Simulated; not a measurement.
# Monolayer ZrS2 with one Sn in place of Zr in a 2 × 2 cell: relaxation and tunnelling images, part 2 of 3

The task: relax monolayer ZrS2 with one Sn in place of Zr in a 2 × 2 cell and compute the vacuum tail of its states by energy, as an STM tip samples it.

DFT PBE+D3(BJ), scalar-relativistic, plane waves, PAW.

## (4) Relaxing the atoms

The input, input.yaml:

```yaml
crystal:
  lattice:
    - [7.3035126168, 0.0, 0.0]
    - [-3.6517563084, 6.325027463, 0.0]
    - [0.0, 0.0, 20.9109947049]
  atoms:
    - { symbol: S, position: [0.3333333333, 0.1666666667, 0.4303955946] }
    - { symbol: S, position: [0.3333333333, 0.6666666667, 0.4303955946] }
    - { symbol: S, position: [0.8333333333, 0.1666666667, 0.4303955946] }
    - { symbol: S, position: [0.8333333333, 0.6666666667, 0.4303955946] }
    - { symbol: Sn, position: [0.0, 0.0, 0.5000002212], spin: 1.0 }
    - { symbol: Zr, position: [0.0, 0.5, 0.5000002212] }
    - { symbol: Zr, position: [0.5, 0.0, 0.5000002212] }
    - { symbol: Zr, position: [0.5, 0.5, 0.5000002212] }
    - { symbol: S, position: [0.1666666667, 0.3333333333, 0.5696044054] }
    - { symbol: S, position: [0.1666666667, 0.8333333333, 0.5696044054] }
    - { symbol: S, position: [0.6666666667, 0.3333333333, 0.5696044054] }
    - { symbol: S, position: [0.6666666667, 0.8333333333, 0.5696044054] }
basis:
  ecutwfc: 420.0
  fft_grid_basis: typed
kpoints:
  mp_grid: { grid: [6, 6, 1] }
hamiltonian:
  xc: pbe
  dispersion: d3bj
  pseudopotentials: { kind: paw }
scf:
  occupations: { method: gaussian, width: 0.05 }
output:
  forces: true
  eigenvalues: true
  populations: true
efield:
  axis: 3
  dipole_correction: true
  ramp_width: 0.04
magnetization:
  spin_polarized: true
relax:
  adjacent_minimum: "off"
  f_tol: 0.04
  max_steps: 40
```

Started as:

```console
$ dft run input.yaml --threads 4 --pin off --max-ram 8847MiB --backend cpu --events-out ev --progress --plain --runs-dir out
```

The program printed:

```text
Warning: RAYON_NUM_THREADS=4 ignored (pool sized by the plan → 4); use --threads N
Engine: dft, aarch64-unknown-linux-gnu
Pseudopotentials: kind: paw
Pseudopotential: S, paw, valence charge 6, recommended cutoff 420 eV (normal), S.paw
Pseudopotential: Sn, paw, valence charge 14, recommended cutoff 420 eV (normal), Sn.paw
Pseudopotential: Zr, paw, valence charge 12, recommended cutoff 420 eV (normal), Zr.paw
Functional definition: PBE
  parameter kappa = 0.804
  parameter beta = 0.06672455060314922
  exchange = pbe_x(kappa = kappa, mu = beta*pi^2/3)
  correlation = pbe_c(beta = beta)
Crystal: 12 atoms, lattice volume = 965.982 Å³
Basis set: ecut = 420 eV, 18873 PW (Γ), exchange–correlation on 100×100×288 points (8 copies of the dense FFT grid, shifted against one another)
Bands: 62, of which v1, the nominal top of the filled ones, is band 49 counted from 1 (48 counted from 0)
Symmetry: 6 space group operations
k-points: 7 of 36 (time reversal used)
Non-local potential: S, projectors of the file, l = 0: 2, l = 1: 2, l = 2: 2
Non-local potential: Sn, projectors of the file, l = 0: 2, l = 1: 2, l = 2: 2, l = 3: 2
Non-local potential: Zr, projectors of the file, l = 0: 3, l = 1: 2, l = 2: 2, l = 3: 2
PAW form: soft (Blöchl's): semilocal exchange-correlation on the pseudo side does not see the compensation charge
PAW one-centre angular grid: S, 110 points (default); XC on 64 Gauss nodes
PAW one-centre angular grid: Sn, 590 points (default); XC on 64 Gauss nodes
PAW one-centre angular grid: Zr, 590 points (default); XC on 64 Gauss nodes
Initial density: superposition of atomic densities (neutral atoms: chi_scale 0, normalization atom)
Starting moments: Σ|m| = 1 μB on 1 of 12 sites
Initial wavefunctions: pseudopotential atomic-orbital guess
Functional: x = pbe(κ = 0.804, μ = 0.2195149727645171), c = pbe(β = 0.06672455060314922)
SCF iter   1: F=—  HF=-25812.795508 eV  |F-HF|=—  |Δ(HF+E_count)|=         —  Δρ=1.37e-2 (↑1.37e-2 ↓1.34e-2)  dr2=1.09e1  dr2_m=3.50e-2  M=0.000 μB ∫|m|=0.234 μB  β_m=0.30  ethr=3.10e-3  p=0.000 e·Å  D=9.32e-12 V/Å  ΔV_dip=-0.00 eV  dr2_dipole=7.15e-11  V_vac-E_F(+/−)=7.56/7.56 eV  ⟨swp⟩=8.6  Hψ=4206  notcnv=0  defer=6
Mixer restart at iter 1: flushing history
efield: sawtooth ramp at fractional position 0.9800 (placed from the atoms, in the widest stretch of the axis that holds none; the zero of the levels goes with the place), width 0.0400; the density the first Hamiltonian is built on has a dipole p = 0.000 e·Å; the dipole correction subtracts the counter field D = 9.32e-12 V/Å, which shifts the + side's vacuum level by -0.00 eV against the − side's; the planar-averaged density in the ramp window peaks in size at 2.0e-7 e/Å³
preconditioner: auto → Resta (q_TF=auto, 1.863 Å⁻¹)  ε∞=2.3  [insulator: Δε(μ)=0.956 eV  Ē_g=8.404 eV  σ=0.050 eV  W_gap=1.00  n_scr=108 (ndim 8)  ℏωp=9.6 eV  f_vac=0.675  D(μ)=0.00/eV (n_scr^D=0)  ε∞_Penn≈2.3  vacuum switching on, ρ_ref=5.1e-3 e/Å³]
spin=Collinear: Resta preconditioning applied to the charge; magnetization (m = ρ↑ − ρ↓) channel mixes plain (no charge-response kernel on spin).
SCF iter   2: F=—  HF=-25810.233035 eV  |F-HF|=—  |Δ(HF+E_count)|=    2.56e0  Δρ=7.68e-3 (↑7.68e-3 ↓7.46e-3)  dr2=2.76e0  dr2_m=1.82e-2  M=0.000 μB ∫|m|=0.189 μB  β_m=0.30  ethr=3.10e-3  p=-0.000 e·Å  D=-9.39e-7 V/Å  ΔV_dip=0.00 eV  dr2_dipole=7.76e-10  V_vac-E_F(+/−)=7.29/7.29 eV  ⟨swp⟩=3.0  Hψ=1556  notcnv=0  defer=96  κ⁻¹=1.0e0(r=1)
density mixer auto → broyden: gapped, with many states about μ (density of states about μ 0.39 of a free-electron gas's, 108 screened modes)
SCF iter   3: F=—  HF=-25809.602564 eV  |F-HF|=—  |Δ(HF+E_count)|=   6.30e-1  Δρ=3.64e-3 (↑3.64e-3 ↓3.62e-3)  dr2=3.98e-1  dr2_m=5.68e-3  M=0.007 μB ∫|m|=0.118 μB  β_m=0.32  ethr=2.82e-3  p=0.000 e·Å  D=2.53e-6 V/Å  ΔV_dip=-0.00 eV  dr2_dipole=1.28e-9  V_vac-E_F(+/−)=6.85/6.85 eV  ⟨swp⟩=2.1  Hψ=1333  notcnv=0  defer=96  κ⁻¹=5.4e-2(r=2)
SCF iter   4: F=—  HF=-25809.625384 eV  |F-HF|=—  |Δ(HF+E_count)|=   2.28e-2  Δρ=1.68e-3 (↑1.65e-3 ↓1.68e-3)  dr2=6.67e-2  dr2_m=1.23e-3  M=0.004 μB ∫|m|=0.065 μB  β_m=0.30  ethr=4.06e-4  p=-0.000 e·Å  D=-2.60e-6 V/Å  ΔV_dip=0.00 eV  dr2_dipole=2.46e-9  V_vac-E_F(+/−)=6.57/6.57 eV  ⟨swp⟩=2.4  Hψ=1430  notcnv=0  defer=92  κ⁻¹=1.9e-3(r=3)
SCF iter   5: F=—  HF=-25809.651162 eV  |F-HF|=—  |Δ(HF+E_count)|=         —  Δρ=5.32e-4 (↑4.81e-4 ↓5.32e-4)  dr2=1.60e-2  dr2_m=8.49e-5  M=-0.000 μB ∫|m|=0.019 μB  β_m=0.30  ethr=6.81e-5  p=0.000 e·Å  D=8.65e-6 V/Å  ΔV_dip=-0.00 eV  dr2_dipole=1.51e-8  V_vac-E_F(+/−)=6.50/6.50 eV  ⟨swp⟩=2.1  Hψ=1366  notcnv=0  defer=92  κ⁻¹=1.9e-3(r=3)
SCF iter   6: F=—  HF=-25809.649209 eV  |F-HF|=—  |Δ(HF+E_count)|=   1.95e-3  Δρ=1.95e-4 (↑1.95e-4 ↓1.95e-4)  dr2=1.42e-3  dr2_m=4.40e-5  M=-0.000 μB ∫|m|=0.013 μB  β_m=0.34  ethr=1.63e-5  p=-0.000 e·Å  D=-1.62e-6 V/Å  ΔV_dip=0.00 eV  dr2_dipole=1.93e-9  V_vac-E_F(+/−)=6.48/6.48 eV  ⟨swp⟩=2.0  Hψ=1227  notcnv=0  defer=92  κ⁻¹=1.5e-4(r=4)
SCF iter   7: F=—  HF=-25809.649619 eV  |F-HF|=—  |Δ(HF+E_count)|=   4.10e-4  Δρ=1.39e-4 (↑1.16e-4 ↓1.39e-4)  dr2=9.51e-4  dr2_m=1.28e-5  M=-0.000 μB ∫|m|=0.007 μB  β_m=0.30  ethr=1.45e-6  p=0.000 e·Å  D=5.34e-6 V/Å  ΔV_dip=-0.00 eV  dr2_dipole=4.38e-9  V_vac-E_F(+/−)=6.47/6.47 eV  ⟨swp⟩=2.0  Hψ=1339  notcnv=0  defer=92  κ⁻¹=4.6e-5(r=5)
SCF iter   8: F=—  HF=-25809.649530 eV  |F-HF|=—  |Δ(HF+E_count)|=   8.87e-5  Δρ=5.40e-5 (↑5.40e-5 ↓4.99e-5)  dr2=6.38e-5  dr2_m=4.17e-6  M=-0.000 μB ∫|m|=0.004 μB  β_m=0.30  ethr=9.71e-7  p=0.000 e·Å  D=2.17e-7 V/Å  ΔV_dip=-0.00 eV  dr2_dipole=2.56e-10  V_vac-E_F(+/−)=6.47/6.47 eV  ⟨swp⟩=2.1  Hψ=1173  notcnv=0  defer=92  κ⁻¹=5.3e-6(r=6)
SCF iter   9: F=—  HF=-25809.649567 eV  |F-HF|=—  |Δ(HF+E_count)|=   3.65e-5  Δρ=1.49e-5 (↑1.49e-5 ↓1.30e-5)  dr2=4.48e-6  dr2_m=3.13e-7  M=-0.000 μB ∫|m|=0.001 μB  β_m=0.36  ethr=6.51e-8  p=0.000 e·Å  D=2.68e-6 V/Å  ΔV_dip=-0.00 eV  dr2_dipole=4.81e-10  V_vac-E_F(+/−)=6.46/6.46 eV  ⟨swp⟩=2.0  Hψ=1353  notcnv=0  defer=92  κ⁻¹=1.6e-7(r=7)
SCF iter  10: F=—  HF=-25809.649569 eV  |F-HF|=—  |Δ(HF+E_count)|=   2.90e-6  Δρ=7.30e-6 (↑6.34e-6 ↓7.30e-6)  dr2=1.56e-6  dr2_m=7.50e-8  M=-0.000 μB ∫|m|=0.001 μB  β_m=0.38  ethr=4.57e-9  p=-0.000 e·Å  D=-4.90e-7 V/Å  ΔV_dip=0.00 eV  dr2_dipole=8.27e-10  V_vac-E_F(+/−)=6.46/6.46 eV  ⟨swp⟩=12.6  Hψ=3868  notcnv=0  κ⁻¹=7.3e-8(r=8)
SCF iter  11: F=-25809.649570 eV  HF=-25809.649570 eV  |F-HF|=6.08e-9  |Δ(HF+E_count)|=   4.79e-7  Δρ=1.55e-6 (↑1.48e-6 ↓1.55e-6)  dr2=5.20e-8  dr2_m=4.27e-9  M=0.000 μB ∫|m|=0.000 μB  ethr=1.60e-9  p=0.000 e·Å  D=3.15e-6 V/Å  ΔV_dip=-0.00 eV  dr2_dipole=7.42e-10  V_vac-E_F(+/−)=6.46/6.46 eV  ⟨swp⟩=3.7  Hψ=2031  notcnv=0
WARN: the starting moments were not kept: the SCF closed with an absolute magnetisation of 2.2e-4 μB, where they sum to 1 μB in size (1 site). That is at most 0.1 of that sum. Measured as dr2_m measures the in/out step, that magnetisation stands 1.1e-9 eV from none, at or under the dr2_threshold of 4.0e-5 eV: it is no larger than a step whose dr2_m would equal this threshold. The system may hold no moment; this SCF shows only that its start led to no more than that. To try another start: raise the starting moments (crystal.atoms[].spin, magnetization.per_species, magnetization.initial_magnetization, or on a non-collinear deck that types none of these the spinor_matrix: blocks that start its atoms; where the total moment is fixed, keep their sum and leave initial_magnetization as it is; typed ones take the place of any that the run laid by itself, positive ones on a crystal's lanthanoids without a Hubbard term where scf.initial_density.shell_occupations: [] is typed) or, if the notice of its spin-set hold's release reads "site moments contracting" or "site moments show no strong build", lengthen the hold (scf.mixing.spin_hold: { on: { confirm: 4 } }). Each may lead to a state that holds a moment. A second SCF, from the converged charge density, with the starting moments and any scf.initial_density.shell_occupations laid on it anew, would have followed, and was not run: the deck does not ask for one (magnetization.retry_lost_moments is false, the default). To let it run, set magnetization.retry_lost_moments: true and run the deck again, where that key's refused combinations let it; where memory then withholds it, that run's warning says so.
SCF 1 converged in 11 iterations: F = -25809.649570 eV  dr2 = 5.20e-8
relax step   1: F+E_penalty+E_count = -25809.64956997 eV  Δ(F+E_penalty+E_count) = +0.000e0 eV  max|allowed force component| = 2.474e-1 eV/Å  Δτ_max = 0.0000 Å  (11 SCF iters, dr2 threshold 4.00e-5 eV, accepted)
[... 16 lines left out ...]
relax step   2: F+E_penalty+E_count = -25809.65678888 eV  Δ(F+E_penalty+E_count) = -7.219e-3 eV  max|allowed force component| = 2.133e-1 eV/Å  Δτ_max = 0.0497 Å  (6 SCF iters, dr2 threshold 3.83e-6 eV, accepted)
[... 14 lines left out ...]
relax step   3: F+E_penalty+E_count = -25809.67105847 eV  Δ(F+E_penalty+E_count) = -1.427e-2 eV  max|allowed force component| = 7.104e-3 eV/Å  Δτ_max = 0.0230 Å  (6 SCF iters, dr2 threshold 2.84e-6 eV, accepted)
[... 10 lines left out ...]
relax step   4: F+E_penalty+E_count = -25809.67105858 eV  Δ(F+E_penalty+E_count) = -1.161e-7 eV  max|allowed force component| = 6.940e-3 eV/Å  Δτ_max = 0.0000 Å  (3 SCF iters, accepted)
SCF converged after 3 iterations
Stability not checked: this state was not tested for a lower state beside it, because the mixer in use, unlike msr1, does not test its closes by its own steps (another_mixer; see scf.mixing.algorithm and scf.lower_state_search)
Magnetization: -0.0000 μB (49.0000 up, 49.0000 down)
Absolute magnetization: 0.0000 μB (∫|ρ↑−ρ↓|, with the PAW one-centre terms)
Spin contamination: 0.0000 ħ² per cell (⟨S²⟩ above its minimum at these occupations)
Per-site moments (μB) at R_I (Å): [(1.518348592861851e-8, 1.060817752603607), (7.721571750471018e-9, 1.055928432034527), (1.5183485919052073e-8, 1.060817752603607), (1.5183485906334624e-8, 1.0608177526036064), (-1.5176939536071222e-8, 1.06627560252882), (-1.3911237369001856e-8, 1.0559284320345275), (-1.3911237375053577e-8, 1.055928432034527), (-1.391123730384186e-8, 1.0559284320345277), (1.8422145014785977e-8, 1.0608175257203973), (1.8422144937020838e-8, 1.0608175257203967), (1.0489614976060663e-8, 1.055928555689526), (1.84221449366327e-8, 1.0608175257203967)]
Free energy (F): -25809.671059 eV
Harris-Foulkes:  -25809.671059 eV  (|F-HF|=9.02e-10)
Internal energy: -25809.669522 eV  (E = F + TS)
E sigma→0 (E₀):  -25809.670290 eV
Entropy (-TS):   -0.001537 eV (-0.128 meV/atom)
Fermi energy:    -2.704014 eV
Dipole field:    D = 0.000005 V/Å  (p = 0.000026 e·Å, saw-weighted, corrected)
Work function:   Φ+ = 6.4573 eV   Φ− = 6.4574 eV
Levels:          The Fermi level and band energies are counted from a zero that moves with the ramp; work functions are not
--- Per-component energies (eV) ---
  E_band       = -1549.919680
  E_kinetic    = 2039.482972
  E_local      = -46739.180432  (includes V_loc(G=0)·N_el)
  E_nonlocal   = 430.740977
  E_hartree    = 22365.000652
  E_xc         = -1644.560130
  E_vxc        = -1368.465233  (∫ρ·V_xc dr)
  E_paw        = -17804.719844  (= ΣΔE_a)
  E_vpaw       = -642.518201  (= ΣTr[D̂ρ^β])
  E_aug_tail   = 0.000084  (compensation charges beyond the density's cutoff)
  E_efield     = 0.000000  (sawtooth field / dipole correction)
  E_vefield    = -0.000000  (∫n·V_field dr)
  E_ewald      = 15546.471314
  E_disp       = -2.905115  (pairwise vdW)
  E_smearing   = -0.001537  (= −TS)
  E_closure    = 0.000000  (closes the sum)
  Σ components = -25809.671059   (vs F -25809.671059, Δ=0.00e0)
--- Forces (eV/Å), atoms counted from 1 ---
  atom   1  S      0.00178243     0.00102909    -0.00694125
  atom   2  S      0.00000000    -0.00000000    -0.00181330
  atom   3  S     -0.00178243     0.00102909    -0.00694125
  atom   4  S     -0.00000000    -0.00205817    -0.00694125
  atom   5  Sn     0.00000000     0.00000000    -0.00000657
  atom   6  Zr    -0.00001817    -0.00001049     0.00000069
  atom   7  Zr     0.00000000     0.00002098     0.00000069
  atom   8  Zr     0.00001817    -0.00001049     0.00000069
  atom   9  S      0.00000000     0.00206250     0.00693871
  atom  10  S      0.00178617    -0.00103125     0.00693871
  atom  11  S     -0.00000000     0.00000000     0.00181258
  atom  12  S     -0.00178617    -0.00103125     0.00693871
  max |Σ_I F_I| component: 1.28e-5 eV/Å
--- Band table (eV; the first three rows and the last of 14) ---
  k-point 0 ↑: bands = ["-51.5616", "-51.5465", "-51.5465", "-29.7366", "-29.6710", "-29.6710", "-29.6046", "-29.5585", "-29.5585", "-29.5482", "-29.4899", "-29.4899", "-23.9784", "-23.9784", "-23.9031", "-23.9031", "-23.8852", "-15.5652", "-14.3882", "-14.1858", "-14.0672", "-14.0672", "-14.0273", "-14.0273", "-13.7638", "-9.5589", "-6.7123", "-6.7123", "-6.3764", "-6.3697", "-6.1168", "-6.1168", "-5.1567", "-5.1567", "-5.0549", "-4.8840", "-4.8840", "-4.7144", "-4.4223", "-4.4223", "-4.0984", "-3.7336", "-3.7336", "-3.7312", "-3.7312", "-3.5752", "-3.5598", "-2.7422", "-2.7422", "-2.6834", "-1.4212", "-1.4212", "-0.8484", "-0.1518", "-0.1518", "0.7417", "0.9099", "0.9844", "0.9844", "1.7089", "2.5082", "2.5082"]
[... 3 lines left out ...]
--- Relaxed structure (4 steps of the walk, 4 accepted, 0 SCFs on fresh bases) ---
  F+E_penalty+E_count = -25809.67105858 eV   max|allowed force component| = 6.940e-3 eV/Å
  atoms:
    - { symbol: S, position: [0.3350388319748452, 0.16751941598742262, 0.42921337668466747] }
    - { symbol: S, position: [0.33333333333333337, 0.6666666666666669, 0.43057436421500717] }
    - { symbol: S, position: [0.8324805840125776, 0.16751941598742262, 0.42921337668466747] }
    - { symbol: S, position: [0.8324805840125775, 0.6649611680251549, 0.42921337668466747] }
    - { symbol: Sn, position: [2.2862954043974574e-20, 4.571056505612892e-20, 0.5000001487982095] }
    - { symbol: Zr, position: [1.803115985687942e-7, 0.5000000901557994, 0.5000000657574132] }
    - { symbol: Zr, position: [0.49999990984420073, -1.8031159854474622e-7, 0.5000000657574132] }
    - { symbol: Zr, position: [0.49999990984420084, 0.5000000901557994, 0.5000000657574132] }
    - { symbol: S, position: [0.16751945402252594, 0.3350389080450519, 0.5707868034318292] }
    - { symbol: S, position: [0.16751945402252583, 0.832480545977474, 0.5707868034318292] }
    - { symbol: S, position: [0.6666666666666667, 0.33333333333333337, 0.5694256341650549] }
    - { symbol: S, position: [0.6649610919549482, 0.832480545977474, 0.5707868034318292] }
--- Löwdin populations: 12 sites ---
  site symbol       q [e]    m [muB]
     0      S      6.3548     0.0000
     1      S      6.3249     0.0000
     2      S      6.3548     0.0000
     3      S      6.3548     0.0000
     4     Sn     13.1547    -0.0000
     5     Zr     11.1563    -0.0000
     6     Zr     11.1563    -0.0000
     7     Zr     11.1563    -0.0000
     8      S      6.3548     0.0000
     9      S      6.3548     0.0000
    10      S      6.3249     0.0000
    11      S      6.3548     0.0000
  spilling = 0.006102 (of n_electrons = 98.000000)
```

Run time: 1.7 min. Hardware: 4 threads of Arm Neoverse V1, shared host; peak memory 2 GiB.

The steps of the relaxation:

| step | energy from step 1 (eV/cell) | largest force component (eV/Å) |
| --- | --- | --- |
| 1 | 0.0000 | 0.2474 |
| 2 | -0.0072 | 0.2133 |
| 3 | -0.0215 | 0.0071 |
| 4 | -0.0215 | 0.0069 |

Step 1 is the start.

Read from this run: work function 6.46 eV.

(Continued in part 3 of 3.)
